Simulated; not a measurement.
# The first electron to leave Au¹²⁺

Au¹²⁺ stands in [Kr] 4d10 4f14 5s2 5p5. From which sub-shell is an electron easiest to take? Each removal is a run of its own. The parent's configuration is the lowest that an earlier search found at this level.

The numbers are computed with a radial shooting solver on a logarithmic mesh, Libxc functionals (scalar-relativistic Kohn-Sham, PBEsol, spin-polarised, spherical densities, finite nucleus; open shells are filled with parallel spins first), except any that are marked as measured or tabulated.

3 further runs of the same task are left out: 3 set aside as unsound or not needed.

## (1) The system

- element: gold (Z = 79)
- charge: +12
- electrons: 67
- configuration: [Kr] 4d10 4f14 5s2 5p5
- nuclear rms radius: 5.4371 fm

Outer shells as boxes (Hund's rule):

Au¹²⁺
```
[Kr] core
4d [↑↓][↑↓][↑↓][↑↓][↑↓]
4f [↑↓][↑↓][↑↓][↑↓][↑↓][↑↓][↑↓]
5s [↑↓]
5p [↑↓][↑↓][↑ ]
```

In the logs a row gives level, spin channel, occupation and eigenvalue; Etot, Ekin, Encl (electron-nucleus), Eh (Hartree) and Exc are energies, all in hartree; err is the last residual, it the number of iterations.

## (2) The parent, Au¹²⁺

The parent was computed earlier with the same settings: E = -18959.868972 hartree. Its outer levels (eV):

```csv
level,occupation,energy (eV)
4d up,5,-548.26
4d down,5,-548.01
5s up,1,-319.65
5s down,1,-318.27
4f up,7,-302.73
4f down,7,-302.37
5p up,3,-265.32
5p down,2,-263.87
```

## (3) Remove 5p: [Kr] 4d10 4f14 5s2 5p4

The run's settings:

```text
Z 79
configuration [Kr] 4d10 4f14 5s2 5p4
relativity scalar-relativistic
functional pbe_sol,pbe_sol
spin polarised
nucleus finite rms 5.4371 fm
c 137.035999084
```

Output:

```text
1s      1   1.0000       -2975.66232742
2s      1   1.0000        -532.86292858
2p      1   3.0000        -462.17619754
3s      1   1.0000        -132.83968709
3p      1   3.0000        -112.32331841
3d      1   5.0000         -90.37063032
4s      1   1.0000         -35.99506501
4p      1   3.0000         -29.25216039
4d      1   5.0000         -21.14495776
4f      1   7.0000         -12.11446144
5s      1   1.0000         -12.65539315
5p      1   3.0000         -10.62391699
1s      2   1.0000       -2975.64941221
2s      2   1.0000        -532.85593459
2p      2   3.0000        -462.16558762
3s      2   1.0000        -132.83169621
3p      2   3.0000        -112.31424012
3d      2   5.0000         -90.36170673
4s      2   1.0000         -35.98025284
4p      2   3.0000         -29.23602376
4d      2   5.0000         -21.12519745
4f      2   7.0000         -12.08653827
5s      2   1.0000         -12.54427710
5p      2   1.0000         -10.50597402
Etot -18949.774192039236
Ekin 21194.91654783595
Encl -46527.912002385776
Eh 6731.02261994688
Exc -347.8013574362912
err 2.6672708438775945e-09
it 15
```

E − E(parent) = 274.69 eV.

## (4) Remove 4f: [Kr] 4d10 4f13 5s2 5p5

The run's settings:

```text
Z 79
configuration [Kr] 4d10 4f13 5s2 5p5
relativity scalar-relativistic
functional pbe_sol,pbe_sol
spin polarised
nucleus finite rms 5.4371 fm
c 137.035999084
```

Output:

```text
1s      1   1.0000       -2976.07993263
2s      1   1.0000        -533.36024202
2p      1   3.0000        -462.66385004
3s      1   1.0000        -133.43097954
3p      1   3.0000        -112.91276915
3d      1   5.0000         -90.95238707
4s      1   1.0000         -36.49740103
4p      1   3.0000         -29.73080798
4d      1   5.0000         -21.60274074
4f      1   7.0000         -12.56046885
5s      1   1.0000         -12.80917705
5p      1   3.0000         -10.74534108
1s      2   1.0000       -2976.07334238
2s      2   1.0000        -533.35535657
2p      2   3.0000        -462.65739052
3s      2   1.0000        -133.39726696
3p      2   3.0000        -112.87803832
3d      2   5.0000         -90.92463239
4s      2   1.0000         -36.44116862
4p      2   3.0000         -29.67603573
4d      2   5.0000         -21.54764893
4f      2   6.0000         -12.50084400
5s      2   1.0000         -12.73931984
5p      2   2.0000         -10.67665194
Etot -18948.067571204778
Ekin 21194.102206731237
Encl -46495.96110186576
Eh 6700.710952389503
Exc -346.9196284597596
err 1.5673916705004752e-09
it 15
```

E − E(parent) = 321.13 eV.

## (5) Remove 5s: [Kr] 4d10 4f14 5s1 5p5

The run's settings:

```text
Z 79
configuration [Kr] 4d10 4f14 5s1 5p5
relativity scalar-relativistic
functional pbe_sol,pbe_sol
spin polarised
nucleus finite rms 5.4371 fm
c 137.035999084
```

Output:

```text
1s      1   1.0000       -2975.73356927
2s      1   1.0000        -532.93295427
2p      1   3.0000        -462.24415685
3s      1   1.0000        -132.90993615
3p      1   3.0000        -112.39313745
3d      1   5.0000         -90.44074396
4s      1   1.0000         -36.06511870
4p      1   3.0000         -29.32190841
4d      1   5.0000         -21.21410021
4f      1   7.0000         -12.18149383
5s      1   1.0000         -12.69763998
5p      1   3.0000         -10.65870181
1s      2   1.0000       -2975.71833117
2s      2   1.0000        -532.92412290
2p      2   3.0000        -462.23361178
3s      2   1.0000        -132.90061000
3p      2   3.0000        -112.38320864
3d      2   5.0000         -90.43099751
4s      2   1.0000         -36.04835649
4p      2   3.0000         -29.30314135
4d      2   5.0000         -21.19066595
4f      2   7.0000         -12.14947624
5s      2   0.0000         -12.58544632
5p      2   2.0000         -10.54528036
Etot -18947.735087533525
Ekin 21191.8084529576
Encl -46518.55337549203
Eh 6726.6840810628055
Exc -347.67424606189786
err 2.2650840767506217e-09
it 15
```

E − E(parent) = 330.18 eV.

## (6) Remove 4d: [Kr] 4d9 4f14 5s2 5p5

The run's settings:

```text
Z 79
configuration [Kr] 4d9 4f14 5s2 5p5
relativity scalar-relativistic
functional pbe_sol,pbe_sol
spin polarised
nucleus finite rms 5.4371 fm
c 137.035999084
```

Output:

```text
1s      1   1.0000       -2976.37455971
2s      1   1.0000        -533.61641478
2p      1   3.0000        -462.92917140
3s      1   1.0000        -133.47504739
3p      1   3.0000        -112.95895347
3d      1   5.0000         -91.02851773
4s      1   1.0000         -36.53228165
4p      1   3.0000         -29.76678020
4d      1   5.0000         -21.63911684
4f      1   7.0000         -12.57703842
5s      1   1.0000         -12.81791483
5p      1   3.0000         -10.75221139
1s      2   1.0000       -2976.36702165
2s      2   1.0000        -533.58249946
2p      2   3.0000        -462.89851368
3s      2   1.0000        -133.45572678
3p      2   3.0000        -112.93776147
3d      2   5.0000         -90.99896457
4s      2   1.0000         -36.46783675
4p      2   3.0000         -29.70325258
4d      2   4.0000         -21.57544494
4f      2   7.0000         -12.51833023
5s      2   1.0000         -12.75229413
5p      2   2.0000         -10.68725156
Etot -18939.03486278777
Ekin 21184.662034480327
Encl -46473.087517087224
Eh 6696.029092787938
Exc -346.63847296880544
err 1.638716245805352e-09
it 15
```

E − E(parent) = 566.92 eV.

## (7) All runs together

```csv
case,final configuration,Δ-SCF (eV),−ε of the level emptied (eV)
remove 5p,[Kr] 4d10 4f14 5s2 5p4,274.69,263.87
remove 4f,[Kr] 4d10 4f13 5s2 5p5,321.13,302.37
remove 5s,[Kr] 4d10 4f14 5s1 5p5,330.18,318.27
remove 4d,[Kr] 4d9 4f14 5s2 5p5,566.92,548.01
```

What this shows: Removal from 5p costs least (274.69 eV), ahead of 4f (321.13 eV). 5p is also the highest occupied level of the parent. NIST lists 275 eV (theoretical), between the same two configurations. Open shells are spherical and high-spin; term and fine-structure splittings are not resolved. Spin-orbit splitting is averaged out at the scalar-relativistic level.

Time and hardware: 5 timed runs behind this took 0.68 to 0.73 s of wall time each (median 0.69 s), on one thread (processor not recorded).
